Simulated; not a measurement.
# AlH₄OSe+: one structure at several levels

Aim: energy, forces and dipole at a structure displaced at random from a GFN2-xTB minimum, from CCSD(T) and from density functionals.

Method: single points in def2-TZVPP; program: unnamed code, Gaussian basis.

Correlated methods freeze the cores. Filled d shells of the heavier atoms are correlated.

### 1 Where the work starts

SMILES `[AlH2][OH+][SeH]`, 7 atoms, charge 1, spin multiplicity 1.

Atoms are counted from 1 here; the program's logs count them from 0.

Bond lengths: Al1–O2 1.794 Å, Al1–Se3 2.778 Å, Al1–H4 1.545 Å, Al1–H5 1.514 Å, O2–Se3 2.000 Å, O2–H6 0.995 Å, Se3–H7 1.418 Å. Angles: O2–Al1–Se3 45.9°, O2–Al1–H4 112.7°, O2–Al1–H5 112.0°, Se3–Al1–H4 120.5°, Se3–Al1–H5 96.6°, H4–Al1–H5 134.5°, Al1–O2–Se3 94.0°, Al1–O2–H6 149.5°, Se3–O2–H6 116.5°, Al1–Se3–O2 40.1°, Al1–Se3–H7 88.8°, O2–Se3–H7 92.6°.

Coordinates:

```csv
atom,x (Å),y (Å),z (Å)
Al1,-0.8973,0.4532,-0.5190
O2,-0.0220,-0.9074,0.2553
Se3,1.1773,0.2870,1.3203
H4,-2.3616,0.5691,-0.0415
H5,-0.0910,1.0853,-1.6343
H6,0.1003,-1.8863,0.3827
H7,2.0973,0.4248,0.2500
```

### 2 CCSD(T)/def2-TZVPP

The input, run/in.yaml:

```yaml
crystal:
  periodic: [false, false, false]
  atoms:
    - {symbol: Al, position_ang: [-0.897300, 0.453200, -0.519000]}
    - {symbol: O, position_ang: [-0.022000, -0.907400, 0.255300]}
    - {symbol: Se, position_ang: [1.177300, 0.287000, 1.320300]}
    - {symbol: H, position_ang: [-2.361600, 0.569100, -0.041500]}
    - {symbol: H, position_ang: [-0.091000, 1.085300, -1.634300]}
    - {symbol: H, position_ang: [0.100300, -1.886300, 0.382700]}
    - {symbol: H, position_ang: [2.097300, 0.424800, 0.250000]}
basis:
  gaussian: {orbitals: def2-TZVPP}
total_charge: 1
correlation: {method: ccsd_t}
output: {forces: true}
```

The command line of these runs was not kept.

The program printed, shortened:

```text
Functional definition: HF
  name "HF"
  cite "Fock, Z. Phys. 61, 126 (1930) doi:10.1007/BF01340294"
  parent pbe
[...]
1078 factors; integrals over basis functions are off by at most 1.3e-3 eV
[...]
mean field -73980.29159598 eV, -2718.7255705097 hartree, gradient 2.5e-6 eV, S^2 0.000000; 1 other end points of the search recorded, 0 dependent functions left out
15 core orbitals not correlated: weight in the atoms' cores, before any rotation towards them, 1.000 or more for the frozen orbitals, at most 0.000 for the correlated occupied ones
reference -73980.29159598 eV, -2718.7255705097 hartree; 14, 14 occupied and 148, 148 virtual orbitals, 1078 factors
second order -16.06800719 eV of doubles, -0.00000000 eV of singles
cycle   1  -16.20437889 eV  change   -1.4e-1 eV  update   9.7e-2
[...]
cycle  13  -16.78024926 eV  change   -6.0e-6 eV  update   3.4e-6
perturbative correction -0.58829431 eV, -0.0216194170 hartree
[...]
working
Total energy: -73997.66013954 eV, -2719.3638527128 hartree
Atom 0 at    -0.897300     0.453200    -0.519000 Å, force    -1.083027     0.373352    -0.284280 eV/Å
Atom 1 at    -0.022000    -0.907400     0.255300 Å, force     1.714298    -0.796154     1.272393 eV/Å
Atom 2 at     1.177300     0.287000     1.320300 Å, force    -1.721857    -1.209613     0.374786 eV/Å
Atom 3 at    -2.361600     0.569100    -0.041500 Å, force    -0.093250     0.008570     0.192474 eV/Å
Atom 4 at    -0.091000     1.085300    -1.634300 Å, force     0.469067     0.227761    -0.461663 eV/Å
Atom 5 at     0.100300    -1.886300     0.382700 Å, force    -0.104385     1.344584    -0.083397 eV/Å
Atom 6 at     2.097300     0.424800     0.250000 Å, force     0.819154     0.051499    -1.010313 eV/Å
Dipole moment:     0.019318    -0.381369    -0.190972 e Å
```

Wall time 1.9 min (4 threads, shared host); peak memory 2.9 GiB.

### 3 PBE0-D4/def2-TZVPP

Changes to run/in.yaml since step 2:

```diff
@@ -13,3 +13,3 @@
 total_charge: 1
-correlation: {method: ccsd_t}
-output: {forces: true}
+hamiltonian: {xc: pbe0, dispersion: d4}
+output: {forces: true, orbitals: {seedname: orbitals}}
```

The log in run was not kept; the run's report gives a total energy of -74038.938802 eV.

Wall time 1.8 s (4 threads, shared host); peak memory 0.42 GiB.

### 4 wB97M-V/def2-TZVPP

Changes to run/in.yaml since step 3:

```diff
@@ -13,3 +13,3 @@
 total_charge: 1
-hamiltonian: {xc: pbe0, dispersion: d4}
-output: {forces: true, orbitals: {seedname: orbitals}}
+hamiltonian: {xc: {name: wB97M-V}}
+output: {forces: true}
```

The program printed, shortened:

```text
Functional definition: wB97M-V
  name "wB97M-V"
  cite "Mardirossian & Head-Gordon, J. Chem. Phys. 144, 214110 (2016) doi:10.1063/1.4952647"
  cite "Becke, J. Chem. Phys. 107, 8554 (1997) doi:10.1063/1.475007"
  cite "Vydrov & Van Voorhis, J. Chem. Phys. 133, 244103 (2010) doi:10.1063/1.3521275"
  # Of w^i u^j: cxij and so on, Table III.
[...]
  gx(w, u) = 1 - cx + cx01*u + cx10*w
  gss(w, u) = css00 + css04*u^4 + css10*w + css20*w^2 + css43*w^4*u^3
  gos(w, u) = cos00 + cos10*w + (cos20 + cos21*u)*w^2 + (cos60 + cos61*u)*w^6
[...]
      + integral(e_c_pw_mod_opposite_spin*gos(b97_w_opposite, b97_u_opposite)) + vv10(b, c)
1054 factors; their error is unknown
235 factors; integrals over basis functions are off by at most 9.5e-6 eV
[...]
mean field -74047.10582947 eV, -2721.1809483020 hartree, gradient 7.7e-5 eV, S^2 0.000000; 0 other end points of the search recorded, 0 dependent functions left out
[...]
reference -74047.10588021 eV, -2721.1809501668 hartree; 29, 29 occupied and 148, 148 virtual orbitals, 1054 factors
Total energy: -74047.10588021 eV, -2721.1809501668 hartree
Atom 0 at    -0.897300     0.453200    -0.519000 Å, force    -1.136126     0.383419    -0.345406 eV/Å
Atom 1 at    -0.022000    -0.907400     0.255300 Å, force     1.785583    -0.729012     1.341926 eV/Å
Atom 2 at     1.177300     0.287000     1.320300 Å, force    -1.784777    -1.237872     0.365683 eV/Å
Atom 3 at    -2.361600     0.569100    -0.041500 Å, force     0.023014    -0.002618     0.168567 eV/Å
Atom 4 at    -0.091000     1.085300    -1.634300 Å, force     0.425310     0.178513    -0.364334 eV/Å
Atom 5 at     0.100300    -1.886300     0.382700 Å, force    -0.145721     1.352395    -0.123086 eV/Å
Atom 6 at     2.097300     0.424800     0.250000 Å, force     0.832717     0.055175    -1.043350 eV/Å
Dipole moment:     0.024817    -0.366975    -0.185807 e Å
```

Run time: 4.7 s. Hardware: 4 threads, shared host; peak memory 0.53 GiB.

### 5 r2SCAN-D4/def2-TZVPP

Changes to run/in.yaml since step 4:

```diff
@@ -13,3 +13,3 @@
 total_charge: 1
-hamiltonian: {xc: {name: wB97M-V}}
+hamiltonian: {xc: r2scan, dispersion: d4}
 output: {forces: true}
```

The program printed, shortened:

```text
Functional definition: r2SCAN
  name "r2SCAN"
  cite "Furness, Kaplan, Ning, Perdew & Sun, J. Phys. Chem. Lett. 11, 8208 (2020) doi:10.1021/acs.jpclett.0c02405"
  cite "Furness, Kaplan, Ning, Perdew & Sun, J. Phys. Chem. Lett. 11, 9248 (2020) doi:10.1021/acs.jpclett.0c03077"
  parent r2scan
[...]
1043 factors; their error is unknown
[...]
mean field -74049.88844181 eV, -2721.2832074195 hartree, gradient 2.7e-5 eV, S^2 0.000000; 0 other end points of the search recorded, 0 dependent functions left out
[...]
reference -74049.88845479 eV, -2721.2832078964 hartree; 29, 29 occupied and 148, 148 virtual orbitals, 1043 factors
Total energy: -74049.91344487 eV, -2721.2841262648 hartree
Atom 0 at    -0.897300     0.453200    -0.519000 Å, force    -0.891592     0.375500    -0.105673 eV/Å
Atom 1 at    -0.022000    -0.907400     0.255300 Å, force     1.557289    -0.766017     1.139701 eV/Å
Atom 2 at     1.177300     0.287000     1.320300 Å, force    -1.861092    -1.137047     0.449444 eV/Å
Atom 3 at    -2.361600     0.569100    -0.041500 Å, force    -0.145697    -0.012116     0.208001 eV/Å
Atom 4 at    -0.091000     1.085300    -1.634300 Å, force     0.497197     0.227824    -0.516994 eV/Å
Atom 5 at     0.100300    -1.886300     0.382700 Å, force    -0.076129     1.232186    -0.053073 eV/Å
Atom 6 at     2.097300     0.424800     0.250000 Å, force     0.920024     0.079671    -1.121406 eV/Å
Dipole moment:     0.001642    -0.393429    -0.210628 e Å
```

It took 1.9 s on 4 threads, shared host; peak memory 0.24 GiB.

### 6 PBE-D4/def2-TZVPP

Changes to run/in.yaml since step 5:

```diff
@@ -13,3 +13,3 @@
 total_charge: 1
-hamiltonian: {xc: r2scan, dispersion: d4}
+hamiltonian: {xc: pbe, dispersion: d4}
 output: {forces: true}
```

The program printed, shortened:

```text
Functional definition: PBE
  name "PBE"
  cite "Perdew, Burke & Ernzerhof, Phys. Rev. Lett. 77, 3865 (1996) doi:10.1103/PhysRevLett.77.3865"
[... 1 set-up line as earlier in the session ...]
[...]
1043 factors; their error is unknown
[...]
mean field -74036.19710120 eV, -2720.7800599323 hartree, gradient 3.1e-5 eV, S^2 0.000000; 0 other end points of the search recorded, 0 dependent functions left out
[...]
reference -74036.19714277 eV, -2720.7800614601 hartree; 29, 29 occupied and 148, 148 virtual orbitals, 1043 factors
Total energy: -74036.31248384 eV, -2720.7843001662 hartree
Atom 0 at    -0.897300     0.453200    -0.519000 Å, force    -0.963053     0.531034    -0.169762 eV/Å
Atom 1 at    -0.022000    -0.907400     0.255300 Å, force     1.480278    -0.803382     1.091543 eV/Å
Atom 2 at     1.177300     0.287000     1.320300 Å, force    -1.864186    -0.971986     0.820089 eV/Å
Atom 3 at    -2.361600     0.569100    -0.041500 Å, force    -0.312868    -0.005583     0.261341 eV/Å
Atom 4 at    -0.091000     1.085300    -1.634300 Å, force     0.590623     0.295303    -0.638977 eV/Å
Atom 5 at     0.100300    -1.886300     0.382700 Å, force    -0.045775     0.839772    -0.025963 eV/Å
Atom 6 at     2.097300     0.424800     0.250000 Å, force     1.114982     0.114842    -1.338270 eV/Å
Dipole moment:    -0.011652    -0.379004    -0.210542 e Å
```

Run time: 1.2 s. Hardware: 4 threads, shared host; peak memory 0.22 GiB.

### 7 HSE06-D4/def2-TZVPP

Changes to run/in.yaml since step 6:

```diff
@@ -13,3 +13,3 @@
 total_charge: 1
-hamiltonian: {xc: pbe, dispersion: d4}
+hamiltonian: {xc: hse06, dispersion: d4}
 output: {forces: true}
```

The log in run was not kept; the run's report gives a total energy of -74038.752061 eV.

It took 2.1 s on 4 threads, shared host; peak memory 0.43 GiB.

### 8 BHLYP-D4/def2-TZVPP

Changes to run/in.yaml since step 7:

```diff
@@ -13,3 +13,3 @@
 total_charge: 1
-hamiltonian: {xc: hse06, dispersion: d4}
+hamiltonian: {xc: {name: BHLYP}, dispersion: d4}
 output: {forces: true}
```

The log in run was not kept; the run's report gives a total energy of -74050.852263 eV.

Wall time 1.9 s (4 threads, shared host); peak memory 0.43 GiB.

### 9 Side by side

```csv
method,RMS force component (eV/Å),RMS error against CCSD(T) (eV/Å),angle to CCSD(T) forces (°)
CCSD(T),0.851,reference,reference
PBE0-D4,0.895,0.087,5.0
wB97M-V,0.872,0.053,3.2
r2SCAN-D4,0.831,0.094,6.3
PBE-D4,0.849,0.216,14.6
HSE06-D4,0.894,0.089,5.1
BHLYP-D4,0.910,0.150,9.0
```

Energy less the free neutral atoms in their ground states at the same level (atoms from separate runs):

Differences are taken before rounding.

```csv
method,rung,energy less atoms (eV),from CCSD(T) (eV)
PBE-D4,GGA,-11.528,-0.550
r2SCAN-D4,meta-GGA,-11.427,-0.449
PBE0-D4,hybrid,-10.994,-0.016
HSE06-D4,screened hybrid,-11.005,-0.028
BHLYP-D4,hybrid,-10.691,+0.287
wB97M-V,range-separated hybrid,-11.483,-0.505
Hartree-Fock,wavefunction,-5.691,+5.287
MP2,wavefunction,-11.128,-0.150
CCSD,wavefunction,-10.671,+0.306
CCSD(T),wavefunction,-10.978,0
```

What each level took, beside its miss in the forces (shared host):

```csv
method,time,RMS force error (eV/Å)
CCSD(T),1.9 min,0
PBE0-D4,1.8 s,0.087
wB97M-V,4.7 s,0.053
r2SCAN-D4,1.9 s,0.094
PBE-D4,1.2 s,0.216
HSE06-D4,2.1 s,0.089
BHLYP-D4,1.9 s,0.150
```

### 10 What came out

| quantity | value |
| --- | --- |
| energy less free atoms, CCSD(T)/def2-TZVPP | -10.978 eV |
| RMS force component | 0.831 to 0.910 eV/Å over the methods |
| RMS force error | PBE0-D4 0.087, wB97M-V 0.053, r2SCAN-D4 0.094, PBE-D4 0.216, HSE06-D4 0.089, BHLYP-D4 0.150 eV/Å |
| HOMO and LUMO, PBE0-D4 | -13.35 and -9.17 eV |
| T1 diagnostic | 0.012 |

What this shows: Against CCSD(T) the functionals' energies less atoms differ by -0.550 to +0.287 eV, PBE-D4 by -0.550 eV. The reference is not at the basis limit: in triple zeta CCSD(T) underbinds, which counts against methods that bind more; the gaps are no ranking. For forces wB97M-V does best and PBE-D4 worst. Frozen-core CCSD(T) forces in triple zeta carry basis errors of their own, and this is one geometry, so small gaps rank nothing.
